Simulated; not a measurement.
**Th2HN3 (P3m1): exact exchange against the cheap answer**

Aim: see how the gap and pressure of Th2HN3 (P3m1) move with the amount and range of exact exchange, and what each run costs.

Program: an electronic-structure code. Level of theory: DFT at several levels, plane waves, PAW. These are calculated values, not measurements.

7 further runs of the same task are left out: 1 that didn't finish, 6 set aside as unsound or not needed.

## (1) The structure to begin with

Symmetry: P3m1, No. 156, trigonal system. The conventional cell has a = 4.020 Å, b = 4.020 Å, c = 6.173 Å, α = 90.00°, β = 90.00°, γ = 120.00°. Around H (site symmetry 3m) lie 1 N at 1.03 Å. N (site symmetry 3m) is surrounded by 4 Th at 2.37 to 2.46 Å. N (site symmetry 3m) has 4 Th at 2.30 to 2.41 Å as nearest neighbours. N (site symmetry 3m) is surrounded by 1 H at 1.03 Å. Around Th (site symmetry 3m) lie 7 N at 2.41 to 2.73 Å. Th (site symmetry 3m) has 4 N at 2.30 to 2.37 Å and 3 H at 2.44 Å as nearest neighbours.

Coordinates:

```cif
data_structure
_symmetry_space_group_name_H-M 'P 1'
_symmetry_Int_Tables_number 1
_cell_length_a 4.0196
_cell_length_b 4.0196
_cell_length_c 6.1734
_cell_angle_alpha 90.000
_cell_angle_beta 90.000
_cell_angle_gamma 120.000
_cell_volume 86.38
loop_
_atom_site_label
_atom_site_type_symbol
_atom_site_fract_x
_atom_site_fract_y
_atom_site_fract_z
_atom_site_occupancy
H1 H 0.00000 0.00000 0.85036 1
N1 N 0.66667 0.33333 0.64885 1
N2 N 0.33333 0.66667 0.35486 1
N3 N 0.00000 0.00000 0.01792 1
Th1 Th 0.66667 0.33333 0.25011 1
Th2 Th 0.33333 0.66667 0.72790 1
```

This cell comes from an earlier session at PBE: 14.397 Å³/atom at -0.01 GPa, on a 6×6×4 mesh, gap on the mesh 1.40 eV.

The cell stays fixed from here on.

Levels to run, all on a 4×4×2 mesh: PBE; PBE0 form (fraction 1/ε∞); Hartree–Fock; PBE0 form (fraction 0.35). Hardware: 8 threads of Arm Neoverse V2, shared host.

## (2) PBE

Input file input.yaml:

```yaml
crystal:
  lattice:
    - [4.0195619443, 1.0e-10, 0.0]
    - [-2.0097809722, 3.4810427558, 0.0]
    - [0.0, 0.0, 6.1734088001]
  atoms:
    - { symbol: H, position: [0.0, 0.0, 0.8503589949] }
    - { symbol: "N", position: [0.6666666667, 0.3333333333, 0.6488538027] }
    - { symbol: "N", position: [0.3333333333, 0.6666666667, 0.3548622203] }
    - { symbol: "N", position: [0.0, 0.0, 0.0179202821] }
    - { symbol: Th, position: [0.6666666667, 0.3333333333, 0.2501115947] }
    - { symbol: Th, position: [0.3333333333, 0.6666666667, 0.7279031051] }
basis:
  ecutwfc: 420
  ecutrho_ratio: 4
kpoints:
  mp_grid: { grid: [4, 4, 2] }
hamiltonian:
  xc: pbe
scf:
  occupations: { method: gaussian, width: 0.05 }
output:
  forces: true
  stress: true
  eigenvalues: true
  populations: true
  hubbard: { sites: [{ species: Th, l: f }] }
  write_density: true
  write_potential: true
  elf: true
  volumetric_format: npy
```

Run with:

```bash
dft run input.yaml --threads 8 --pin off --max-ram 12288MiB --backend cpu --events-out ev --progress --plain --runs-dir out
```

What it wrote:

```text
Warning: RAYON_NUM_THREADS=8 ignored (pool sized by the plan → 8); use --threads N
Th: projections on atomic orbitals take those of the free atom [Xe 4f14 5d10] 5f0 6s2 6p6 6d2 7s2, of charge +0.00 (hamiltonian.pseudopotentials.projection_atoms); the dataset's partial waves leave at most 9.8e-5 of an orbital's norm unspanned inside its sphere
Engine: dft, aarch64-unknown-linux-gnu
Pseudopotentials: kind: paw
Pseudopotential: H, paw, valence charge 1, recommended cutoff 420 eV (normal), H.paw
Pseudopotential: N, paw, valence charge 5, recommended cutoff 420 eV (normal), N.paw
Pseudopotential: Th, paw, valence charge 12, recommended cutoff 420 eV (normal), Th.paw
Functional definition: PBE
  parameter kappa = 0.804
  parameter beta = 0.06672455060314922
  exchange = pbe_x(kappa = kappa, mu = beta*pi^2/3)
  correlation = pbe_c(beta = beta)
Crystal: 6 atoms, lattice volume = 86.380 Å³
Basis set: ecut = 420 eV, 1701 PW (Γ), exchange–correlation on 54×54×90 points (8 copies of the dense FFT grid, shifted against one another)
Bands: 26, of which v1, the nominal top of the filled ones, is band 20 counted from 1 (19 counted from 0)
Symmetry: 6 space group operations
Space group: P3m1 (ITA 156), of the structure as read, at distance tolerance 4.4e-5 Å
k-points: 8 of 32 (time reversal used)
Non-local potential: H, projectors of the file, l = 0: 2, l = 1: 1
Non-local potential: N, projectors of the file, l = 0: 2, l = 1: 2, l = 2: 1
Non-local potential: Th, projectors of the file, l = 0: 3, l = 1: 2, l = 2: 2, l = 3: 3
PAW form: soft (Blöchl's): semilocal exchange-correlation on the pseudo side does not see the compensation charge
PAW one-centre angular grid: H, 110 points (default); XC on 64 Gauss nodes
PAW one-centre angular grid: N, 110 points (default); XC on 64 Gauss nodes
PAW one-centre angular grid: Th, 590 points (default); XC on 64 Gauss nodes
Initial density: superposition of atomic densities (neutral atoms: chi_scale 0, normalization atom), corrected by the library's trained network
Initial wavefunctions: pseudopotential atomic-orbital guess
Functional: x = pbe(κ = 0.804, μ = 0.2195149727645171), c = pbe(β = 0.06672455060314922)
SCF iter   1: F=—  HF=-27642.897008 eV  |F-HF|=—  |Δ(HF+E_count)|=         —  Δρ=5.57e-3  dr2=1.55e-2  ethr=1.77e-3  ⟨swp⟩=5.8  Hψ=1008  notcnv=0
preconditioner: auto → Resta (q_TF=auto, 2.400 Å⁻¹)  ε∞=5.1  [insulator: Δε(μ)=1.583 eV  Ē_g=11.888 eV  σ=0.050 eV  W_gap=1.00  n_scr=22 (ndim 8)  ℏωp=24.0 eV  f_vac=0.001  D(μ)=0.00/eV (n_scr^D=0)  ε∞_Penn≈5.1]
SCF iter   2: F=—  HF=-27642.898333 eV  |F-HF|=—  |Δ(HF+E_count)|=   1.32e-3  Δρ=3.08e-3  dr2=3.64e-3  ethr=3.88e-5  ⟨swp⟩=2.1  Hψ=368  notcnv=0  defer=1
SCF iter   3: F=—  HF=-27642.899711 eV  |F-HF|=—  |Δ(HF+E_count)|=   1.38e-3  Δρ=1.28e-3  dr2=1.37e-3  ethr=9.09e-6  ⟨swp⟩=2.0  Hψ=278  notcnv=0  defer=1
SCF iter   4: F=—  HF=-27642.899807 eV  |F-HF|=—  |Δ(HF+E_count)|=   9.55e-5  Δρ=2.32e-4  dr2=4.07e-5  ethr=3.42e-6  ⟨swp⟩=2.0  Hψ=273  notcnv=0  defer=1
SCF iter   5: F=—  HF=-27642.899849 eV  |F-HF|=—  |Δ(HF+E_count)|=   4.23e-5  Δρ=1.44e-4  dr2=1.92e-5  ethr=1.02e-7  ⟨swp⟩=2.4  Hψ=351  notcnv=0  defer=1
SCF iter   6: F=—  HF=-27642.899846 eV  |F-HF|=—  |Δ(HF+E_count)|=   2.39e-6  Δρ=3.87e-5  dr2=1.29e-6  ethr=4.80e-8  ⟨swp⟩=2.0  Hψ=289  notcnv=0  defer=1
SCF iter   7: F=-27642.899847 eV  HF=-27642.899847 eV  |F-HF|=6.93e-8  |Δ(HF+E_count)|=   3.14e-7  Δρ=9.90e-6  dr2=8.77e-8  ethr=2.50e-10  ⟨swp⟩=15.4  Hψ=1787  notcnv=0
SCF 1 converged in 7 iterations: F = -27642.899847 eV  dr2 = 8.77e-8
SCF converged after 7 iterations
Free energy (F): -27642.899847 eV
Harris-Foulkes:  -27642.899847 eV  (|F-HF|=6.93e-8)
Internal energy: -27642.899847 eV  (E = F + TS)
E sigma→0 (E₀):  -27642.899847 eV
Fermi energy:    13.382252 eV
--- Per-component energies (eV) ---
  E_band       = 50.676628
  E_kinetic    = 860.620549
  E_local      = -1225.999496  (includes V_loc(G=0)·N_el)
  E_nonlocal   = 456.891419
  E_hartree    = 354.473300
  E_xc         = -969.907947
  E_vxc        = -599.421687  (∫ρ·V_xc dr)
  E_paw        = -24479.108996  (= ΣΔE_a)
  E_vpaw       = -150.361320  (= ΣTr[D̂ρ^β])
  E_aug_tail   = -0.001082  (compensation charges beyond the density's cutoff)
  E_ewald      = -2639.867594
  E_smearing   = -0.000000  (= −TS)
  E_closure    = -0.000000  (closes the sum)
  Σ components = -27642.899847   (vs F -27642.899847, Δ=0.00e0)
--- Forces (eV/Å), atoms counted from 1 ---
  atom   1  H      0.00000000     0.00000000     0.00248804
  atom   2  N      0.00000000     0.00000000    -0.01848320
  atom   3  N     -0.00000000     0.00000000    -0.00200034
  atom   4  N      0.00000000     0.00000000    -0.00732039
  atom   5  Th    -0.00000000     0.00000000     0.00893893
  atom   6  Th     0.00000000     0.00000000     0.01647342
  max |Σ_I F_I| component: 9.65e-5 eV/Å
--- Stress (GPa, compression-positive) ---
       -0.089639       0.000000      -0.000000
        0.000000      -0.089639      -0.000000
       -0.000000      -0.000000       0.224339
  P = ⅓ Tr σ = 0.0150 GPa (0.150 kbar)
--- Band table (eV; the first three rows and the last of 8) ---
  k-point 0: bands = ["-25.0901", "-24.9481", "-4.8568", "-3.0571", "-3.0571", "-2.7072", "-2.7072", "-2.6162", "-1.8655", "0.2621", "1.6217", "7.2472", "9.5137", "9.5137", "10.0432", "10.0432", "10.6748", "11.6816", "11.6816", "11.8671", "14.1711", "15.5271", "15.5271", "16.1701", "16.7539", "16.7539"]
  k-point 1: bands = ["-25.0654", "-24.9735", "-4.3398", "-3.8258", "-3.0202", "-3.0202", "-2.7459", "-2.7459", "-1.0249", "0.3350", "1.4497", "7.3586", "9.2274", "9.2274", "10.2144", "10.2144", "10.4225", "11.3154", "11.9350", "11.9350", "14.8070", "15.6158", "15.8090", "15.8090", "16.7310", "16.7310"]
  k-point 2: bands = ["-25.0520", "-24.9360", "-4.6050", "-4.2707", "-3.6907", "-3.2386", "-2.7887", "-2.7241", "-1.0809", "1.2427", "1.8805", "7.1649", "10.0303", "10.0692", "10.5479", "10.5997", "10.8067", "11.1643", "11.5911", "11.7860", "14.7314", "15.7733", "16.0518", "16.4559", "16.5893", "16.6798"]
  k-point 7: bands = ["-25.0055", "-24.9319", "-4.9224", "-4.7358", "-3.8537", "-3.4428", "-2.9503", "-2.8744", "-1.0514", "2.1325", "2.3480", "7.5419", "9.0464", "9.7486", "10.5686", "10.8461", "11.0948", "11.8564", "12.0424", "12.5775", "15.1516", "15.6426", "16.0020", "16.5312", "16.5988", "16.7926"]
--- Löwdin populations: 6 sites ---
  site symbol       q [e]
     0      H      0.7890
     1      N      5.5029
     2      N      5.4985
     3      N      5.7061
     4     Th     11.1267
     5     Th     11.2609
  spilling = 0.002898 (of n_electrons = 40.000000)
--- Occupation matrices: 2 shells (Löwdin-built; ε = 2.00e-2, provisional) ---
  Th4 f_5F: site group C3v (3m)
  Th4 f_5F -      Tr n = 0.3458  λ = 0.034 0.038 0.038 0.048 0.052 0.052 0.083  [6× xz2 0.17 E(0.67) | z3 0.51 A1(1.00)]
  Th5 f_5F: site group C3v (3m)
  Th5 f_5F -      Tr n = 0.3714  λ = 0.037 0.037 0.049 0.057 0.059 0.059 0.073  [7× z3 0.14 E(0.57)]
  Tr n, λ and their labels are of the run-group-symmetrised matrices; stabiliser: 12 of 12 elements of G0×{1,Θ} (closed), max defect 4.3e-16 at τ = 4.2e-3
```

Wall time 0.58 s (8 threads of Arm Neoverse V2, shared host); peak memory 0.39 GiB.

Result: volume 14.397 Å³/atom, pressure 0.02 GPa, mesh gap 1.58 eV.

Density in a lattice plane of the grid's cell (edges 4.02 and 6.17 Å, at 0.000 of the third edge), which holds H and N.

Values in e/Å³, 12 rows by 8 columns:
```
2.29 0.95 0.23 0.10 0.09 0.10 0.23 0.95
1.76 0.47 0.15 0.19 0.25 0.19 0.15 0.47
0.22 0.14 0.15 0.37 0.54 0.37 0.15 0.14
0.05 0.06 0.14 0.37 0.55 0.38 0.14 0.06
0.03 0.04 0.09 0.21 0.28 0.21 0.09 0.04
0.03 0.03 0.07 0.13 0.17 0.13 0.07 0.03
0.03 0.04 0.09 0.19 0.26 0.19 0.09 0.04
0.03 0.04 0.12 0.33 0.49 0.33 0.12 0.04
0.07 0.07 0.14 0.36 0.55 0.36 0.14 0.07
0.43 0.29 0.16 0.22 0.30 0.22 0.16 0.29
2.65 1.39 0.31 0.12 0.11 0.12 0.31 1.39
3.36 2.13 0.37 0.10 0.06 0.10 0.37 2.13
```
Columns run along the first of these edges and rows up along the second, over one cell in 8 and 12 even steps from the bottom left corner. Atoms in the plane (fractional): H at (0.00, 0.85), N at (0.00, 0.02).

ELF in the same plane.

Ten even steps from '0' (0.02) to '9' (0.98):
```
5676520000025676
9974200000002479
9973100111000379
9851001222100158
6410012333210014
1000012333210000
0000012222210000
0000011111110000
0000001111100000
0000000111000000
0000011111110000
0000011111110000
0000011222110000
0000012232210000
0000012333210000
4320001232100023
7764101121101467
7887410000014788
2588631000136885
0378741000147873
```
Columns run along the first of these edges and rows up along the second, over one cell in 16 and 20 even steps from the bottom left corner. Atoms in the plane (fractional): H at (0.00, 0.85), N at (0.00, 0.02).

Both are smooth fields of the valence electrons: close to the nuclei they are not physical.

Maxima of ELF outside the ion cores: 0.99 at H; 0.87 beside N, off the lines to its neighbours, 0.7 Å from N; 0.83 in the shell around N, 0.7 Å from N.

(Part 1 of 4 ends here.)
